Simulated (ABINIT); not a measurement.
Crystal: Cu3O2.

```xyz
5
Lattice="-2.0230 2.0230 3.6736 2.0230 -2.0230 3.6736 2.0230 2.0230 -3.6736" Properties=species:S:1:pos:R:3 pbc="T T T"
Cu    0.0000    0.0000    0.0000
Cu    0.0000    2.0230    1.8368
Cu    2.0230    0.0000    1.8368
O     0.0000    2.0230    0.0000
O     2.0230    0.0000    0.0000
```

The cell comes from a database or a generator and needn't be the stable form of this composition.

Base run:

| Property | Result |
| --- | --- |
| Program | ABINIT 10.8.3 (patched build) |
| Functional | PBE |
| Potentials or basis | JTH PAW PBE v2.0 |
| Cutoff | 707 eV |
| k mesh | 9 × 9 × 9 |
| Occupations | fermi-dirac, width 0.05 eV |
| Spin | no spin polarisation |

Its results: band gap on the k mesh none (metal or under the smearing width); pressure 0.6 GPa.

Question: The run is repeated on the same cell with these changes: functional from PBE to PBEsol. What comes out?

Answer: Band gap on the k mesh none (metal or under the smearing width); pressure -5.9 GPa.

PBEsol binds more tightly than PBE, so the same cell stands under less pressure.

Caveats: an odd number of electrons without spin polarisation forces a metal; a magnetic or distorted state may lie lower; the run has no spin polarisation; semilocal functionals often make such compounds metallic where correlation or magnetic order opens a gap, which also shifts bond lengths; the PAW data sets were made with another functional, which shifts forces and pressure a little (some runs).

Wall times with 5 atoms in the input: PBEsol band structure, 5.5 min on 4 MPI ranks of Arm Neoverse V1; PBE single point, 11 min on one thread of Arm Neoverse V2. Launch command of the longer: `abinit run.abi > log 2>&1`. The times give a sense of scale, and aren't a controlled comparison. The hosts were shared with other jobs.
